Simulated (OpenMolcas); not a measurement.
# Tc²⁺ among point charges: CASSCF and CASPT2 levels and susceptibility, part 2 of 2

Aim: the splitting of the states of Tc²⁺ in the field of 6 point charges, its lowest levels with spin-orbit coupling and its magnetic susceptibility.

OpenMolcas 26.06; ANO-RCC-VDZP, DKH2, active space 5 electrons in 5 orbitals (4d), orbitals: per spin and parity. Surroundings: 6 point charges of -1 e arranged as a trigonal prism (D3h), 2.14 Å from the ion, with a polar angle of 42.2° against the regular 49.1°.

### Step 7. CASPT2: IPEA 0.25, imaginary shift 0.1 (closed shells correlated: 4s 4p)

File a.inp:

```
>>> COPY JOB001 $Project.JobIph
&CASPT2
Multistate=1 1
Frozen=14
IPEA=0.25
Imaginary=0.1
MaxIter=60
WThr=0.0 0.3 0.05
PrWF=0.5
NoMix
>>> COPY JOB002 $Project.JobIph
&CASPT2
Multistate=24 1 2 3 4 5 6 7 8 9 10 11 12 13 14 15 16 17 18 19 20 21 22
23 24
NoMult
Frozen=14
IPEA=0.25
Imaginary=0.1
MaxIter=60
WThr=0.0 0.3 0.05
PrWF=0.5
NoMix
>>> COPY JOB003 $Project.JobIph
&CASPT2
Multistate=75 1 2 3 4 5 6 7 8 9 10 11 12 13 14 15 16 17 18 19 20 21 22
23 24 25 26 27 28 29 30 31 32 33 34 35 36 37 38 39 40 41 42 43 44 45 46
47 48 49 50 51 52 53 54 55 56 57 58 59 60 61 62 63 64 65 66 67 68 69 70
71 72 73 74 75
NoMult
Frozen=14
IPEA=0.25
Imaginary=0.1
MaxIter=60
WThr=0.0 0.3 0.05
PrWF=0.5
NoMix
```

Log:

```text
Orbital specifications:
      -----------------------

      Symmetry species                           1
                                                 a
      Frozen orbitals                           14
      Inactive orbitals                          4
      Active orbitals                            5
      Secondary orbitals                        20
      Deleted orbitals                           0
      Number of basis functions                 43
Type of calculation                        SS-CASPT2
      Fock operator                              state-specific
      IPEA shift                                 0.25
      Real shift                                 0.00
      Imaginary shift                            0.10
      The input orbitals will be transformed to quasi-canonical
Reference energy:       -4284.7444515945
      E2 (Non-variational):      -0.2456938088
      Shift correction:          -0.0002111072
      E2 (Variational):          -0.2459049160
      Total energy:           -4284.9903565105
      Residual norm:              0.0000001872
      Reference weight:           0.94131
      Contributions to the CASPT2 correlation energy
      Active & Virtual Only:         -0.0548298499
      One Inactive Excited:          -0.1202317904
      Two Inactive Excited:          -0.0706321685
::    CASPT2 Root  1     Total energy:  -4284.99035651
Orbital specifications:
      -----------------------

      Symmetry species                           1
                                                 a
      Frozen orbitals                           14
      Inactive orbitals                          4
      Active orbitals                            5
      Secondary orbitals                        20
      Deleted orbitals                           0
      Number of basis functions                 43
Type of calculation                        SS-CASPT2
      Fock operator                              state-specific
      IPEA shift                                 0.25
      Real shift                                 0.00
      Imaginary shift                            0.10
      The input orbitals will be transformed to quasi-canonical
Reference energy:       -4284.6583140420
      E2 (Non-variational):      -0.2606243979
      Shift correction:          -0.0003368496
      E2 (Variational):          -0.2609612475
      Total energy:           -4284.9192752895
      Residual norm:              0.0000001165
      Reference weight:           0.93373
      Contributions to the CASPT2 correlation energy
      Active & Virtual Only:         -0.0652228881
      One Inactive Excited:          -0.1199231119
      Two Inactive Excited:          -0.0754783978
Reference energy:       -4284.6583140389
      E2 (Non-variational):      -0.2606292366
      Shift correction:          -0.0003377540
      E2 (Variational):          -0.2609669906
      Total energy:           -4284.9192810295
      Residual norm:              0.0000001163
      Reference weight:           0.93371
      Contributions to the CASPT2 correlation energy
      Active & Virtual Only:         -0.0652279187
      One Inactive Excited:          -0.1199229120
      Two Inactive Excited:          -0.0754784059
::    CASPT2 Root  1     Total energy:  -4284.91927529
::    CASPT2 Root  2     Total energy:  -4284.91928103
::    CASPT2 Root  3     Total energy:  -4284.91464931
::    CASPT2 Root  4     Total energy:  -4284.91446577
::    CASPT2 Root  5     Total energy:  -4284.90110079
::    CASPT2 Root  6     Total energy:  -4284.90119617
::    CASPT2 Root  7     Total energy:  -4284.89564451
::    CASPT2 Root  8     Total energy:  -4284.89233460
::    CASPT2 Root  9     Total energy:  -4284.89222197
::    CASPT2 Root 10     Total energy:  -4284.89195710
::    CASPT2 Root 11     Total energy:  -4284.89195337
::    CASPT2 Root 12     Total energy:  -4284.88213802
::    CASPT2 Root 13     Total energy:  -4284.88211211
::    CASPT2 Root 14     Total energy:  -4284.88071552
::    CASPT2 Root 15     Total energy:  -4284.86861458
::    CASPT2 Root 16     Total energy:  -4284.85669157
::    CASPT2 Root 17     Total energy:  -4284.85669584
::    CASPT2 Root 18     Total energy:  -4284.83082324
::    CASPT2 Root 19     Total energy:  -4284.83103162
::    CASPT2 Root 20     Total energy:  -4284.82841087
::    CASPT2 Root 21     Total energy:  -4284.80337892
::    CASPT2 Root 22     Total energy:  -4284.80338009
::    CASPT2 Root 23     Total energy:  -4284.80346980
::    CASPT2 Root 24     Total energy:  -4284.80340671
Orbital specifications:
      -----------------------

      Symmetry species                           1
                                                 a
      Frozen orbitals                           14
      Inactive orbitals                          4
      Active orbitals                            5
      Secondary orbitals                        20
      Deleted orbitals                           0
      Number of basis functions                 43
Type of calculation                        SS-CASPT2
      Fock operator                              state-specific
      IPEA shift                                 0.25
      Real shift                                 0.00
      Imaginary shift                            0.10
      The input orbitals will be transformed to quasi-canonical
Reference energy:       -4284.6154169163
      E2 (Non-variational):      -0.2661276857
      Shift correction:          -0.0004390491
      E2 (Variational):          -0.2665667349
      Total energy:           -4284.8819836512
      Residual norm:              0.0000005943
      Reference weight:           0.92877
      Contributions to the CASPT2 correlation energy
      Active & Virtual Only:         -0.0678752085
      One Inactive Excited:          -0.1245833056
      Two Inactive Excited:          -0.0736691717
Reference energy:       -4284.6154169149
      E2 (Non-variational):      -0.2661049482
      Shift correction:          -0.0004382401
      E2 (Variational):          -0.2665431883
      Total energy:           -4284.8819601032
      Residual norm:              0.0000005922
      Reference weight:           0.92879
      Contributions to the CASPT2 correlation energy
      Active & Virtual Only:         -0.0678612232
      One Inactive Excited:          -0.1245745022
      Two Inactive Excited:          -0.0736692228
::    CASPT2 Root  1     Total energy:  -4284.88198365
::    CASPT2 Root  2     Total energy:  -4284.88196010
::    CASPT2 Root  3     Total energy:  -4284.86987310
::    CASPT2 Root  4     Total energy:  -4284.86979881
::    CASPT2 Root  5     Total energy:  -4284.86707173
::    CASPT2 Root  6     Total energy:  -4284.86706742
::    CASPT2 Root  7     Total energy:  -4284.86913495
::    CASPT2 Root  8     Total energy:  -4284.85948006
::    CASPT2 Root  9     Total energy:  -4284.85947947
::    CASPT2 Root 10     Total energy:  -4284.86437877
::    CASPT2 Root 11     Total energy:  -4284.86430908
::    CASPT2 Root 12     Total energy:  -4284.85048813
::    CASPT2 Root 13     Total energy:  -4284.85062922
::    CASPT2 Root 14     Total energy:  -4284.86145022
::    CASPT2 Root 15     Total energy:  -4284.86128573
::    CASPT2 Root 16     Total energy:  -4284.84671212
::    CASPT2 Root 17     Total energy:  -4284.84672088
::    CASPT2 Root 18     Total energy:  -4284.85012413
::    CASPT2 Root 19     Total energy:  -4284.85013555
::    CASPT2 Root 20     Total energy:  -4284.84461440
::    CASPT2 Root 21     Total energy:  -4284.84459316
::    CASPT2 Root 22     Total energy:  -4284.84358424
::    CASPT2 Root 23     Total energy:  -4284.83638906
::    CASPT2 Root 24     Total energy:  -4284.83638347
::    CASPT2 Root 25     Total energy:  -4284.84031178
::    CASPT2 Root 26     Total energy:  -4284.83606054
::    CASPT2 Root 27     Total energy:  -4284.83602394
::    CASPT2 Root 28     Total energy:  -4284.84006938
::    CASPT2 Root 29     Total energy:  -4284.82679397
::    CASPT2 Root 30     Total energy:  -4284.82404851
```

This run: 7.7 s of run time, 1 thread, shared host.

SS-CASPT2: lowest energy less the reference's lowest, -0.2459 hartree; reference weights 0.920 to 0.941.

Spin-free states, with their symmetry labels:

```csv
state,degeneracy,E (cm-1),free-ion L (%)
6A1,1,0,S (100)
4E,2,15600,G (52)
4A2,1,16616,G (82)
4A1,1,16656,G (82)
4E,2,19579,G (73)
4A1,1,20787,G (100)
4E,2,21526,G (100)
4E,2,21597,D (54)
4E,2,23754,D (73)
2E,2,23788,I (54)
4A2,1,24063,P (100)
2A1,1,26443,I (73)
2A2,1,26459,I (73)
2A1,1,26605,I (78)
4A1,1,26719,D (100)
2E,2,27058,I (80)
2E,2,27657,F (47)
2A1,1,28292,F (54)
2A2,1,28328,F (54)
2E,2,28724,I (83)
4E,2,29336,P (61)
2E,2,30682,I (93)
2E,2,30776,D (37)
doublet,2,31525,I (100)
```

With spin-orbit coupling:

```json
{"E (cm-1)": "0", "Degeneracy": "2", "Label": "E1/2", "2S+1": "6", "g": "0.00 0.00 9.99"}
{"E (cm-1)": "10", "Degeneracy": "2", "Label": "E3/2", "2S+1": "6", "g": "0.00 0.00 6.00"}
{"E (cm-1)": "14", "Degeneracy": "2", "Label": "E1/2", "2S+1": "6", "g": "2.00 6.00 6.00"}
{"E (cm-1)": "14920", "Degeneracy": "2", "Label": "E1/2", "2S+1": "4", "g": "0.00 0.00 7.90"}
{"E (cm-1)": "15410", "Degeneracy": "2", "Label": "E3/2", "2S+1": "4", "g": "0.00 0.00 3.93"}
{"E (cm-1)": "15770", "Degeneracy": "2", "Label": "E1/2", "2S+1": "4", "g": "0.01 0.43 0.43"}
{"E (cm-1)": "16100", "Degeneracy": "2", "Label": "E1/2", "2S+1": "4", "g": "0.32 0.32 3.99"}
{"E (cm-1)": "16420", "Degeneracy": "2", "Label": "E3/2", "2S+1": "4", "g": "0.00 0.00 11.94"}
{"E (cm-1)": "16500", "Degeneracy": "2", "Label": "E1/2", "2S+1": "4", "g": "1.03 1.03 7.74"}
{"E (cm-1)": "16640", "Degeneracy": "2", "Label": "E1/2", "2S+1": "4", "g": "1.03 1.03 3.80"}
{"E (cm-1)": "16850", "Degeneracy": "2", "Label": "E3/2", "2S+1": "4", "g": "0.00 0.00 0.03"}
{"E (cm-1)": "19190", "Degeneracy": "2", "Label": "E1/2", "2S+1": "4", "g": "0.03 0.03 9.93"}
{"E (cm-1)": "19460", "Degeneracy": "2", "Label": "E1/2", "2S+1": "4", "g": "0.01 0.01 6.05"}
{"E (cm-1)": "19710", "Degeneracy": "2", "Label": "E3/2", "2S+1": "4", "g": "0.00 0.00 2.09"}
{"E (cm-1)": "19920", "Degeneracy": "2", "Label": "E1/2", "2S+1": "4", "g": "0.00 0.00 1.93"}
{"E (cm-1)": "20730", "Degeneracy": "2", "Label": "E3/2", "2S+1": "4", "g": "0.00 0.00 5.82"}
{"E (cm-1)": "20730", "Degeneracy": "2", "Label": "E1/2", "2S+1": "4", "g": "1.90 2.97 2.97"}
{"E (cm-1)": "21410", "Degeneracy": "2", "Label": "E1/2", "2S+1": "4", "g": "0.10 0.10 2.22"}
{"E (cm-1)": "21460", "Degeneracy": "2", "Label": "E3/2", "2S+1": "4", "g": "0.00 0.00 4.11"}
{"E (cm-1)": "21470", "Degeneracy": "2", "Label": "E1/2", "2S+1": "4", "g": "0.09 0.09 7.64"}
{"E (cm-1)": "21510", "Degeneracy": "2", "Label": "E1/2", "2S+1": "4", "g": "0.60 1.58 1.58"}
{"E (cm-1)": "21560", "Degeneracy": "2", "Label": "E1/2", "2S+1": "4", "g": "0.01 0.01 13.83"}
{"E (cm-1)": "21570", "Degeneracy": "2", "Label": "E1/2", "2S+1": "4", "g": "0.03 0.03 5.90"}
{"E (cm-1)": "21610", "Degeneracy": "2", "Label": "E3/2", "2S+1": "4", "g": "0.00 0.00 9.91"}
```

Powder χT (cm³ K/mol): 3.47 at 2 K, 3.89 at 5 K, 4.19 at 10 K, 4.32 at 20 K, 4.36 at 50 K, 4.37 at 100 K, 4.37 at 150 K, 4.37 at 200 K, 4.37 at 250 K, 4.37 at 300 K.

### Step 8. The methods side by side

A. CASSCF
B. SS-CASPT2, IPEA 0.25, imaginary shift 0.1 (closed shells correlated: 4s 4p)

```csv
method,ground state,first gap with spin-orbit (cm-1),χT at 300 K
A,6A1,8.7,4.38
B,6A1,9.9,4.37
```

### Step 9. Outcome

The summary covers parts 1 to 2.

| quantity | value |
| --- | --- |
| method | SS-CASPT2, IPEA 0.25, imaginary shift 0.1 (closed shells correlated: 4s 4p) |
| spin-free ground state | 6A1, 1-fold in its orbital part |
| lowest level | 2-fold E1/2, g = 0.00, 0.00, 9.99 |
| next level | 9.9 cm⁻¹ |
| χT at 300 K | 4.37 cm³ K/mol |
| effective moment at 300 K | 5.91 μB |

Cost by method:

```csv
method,time of its own steps,time with the reference
A. CASSCF,19 s,19 s
"B. SS-CASPT2, IPEA 0.25, imaginary shift 0.1, +4s 4p",7.7 s,27 s
```

Times are of one thread on a shared host.

**Reading.** The spin-free ground state (6A1) comes to 100 % from free-ion S terms and keeps the highest spin of the shell. χT at 300 K is 4.37, against 4.39 cm³ K/mol for the spin alone, as a half-filled shell (L = 0) has no orbital moment. An active space of the d shell alone favours high spin; real ions in strong fields can be low spin. CASPT2 does not keep the components of a term degenerate, and the means are used. The field of point charges can differ much from that of real complexes. With metal d orbitals alone active, the gaps between spin states are rough; where two lie within a few thousand cm-1, their order is open. This is an electrostatic model: the charges have no orbitals.

Timing: of two timed runs behind this, the shorter took 7.7 s of wall time and the longer 19 s, on one thread (processor not recorded). Launch command: `OMP_NUM_THREADS=1 MOLCAS_MEM=1689 MOLCAS_PROJECT=a pymolcas a.inp > a.log`.
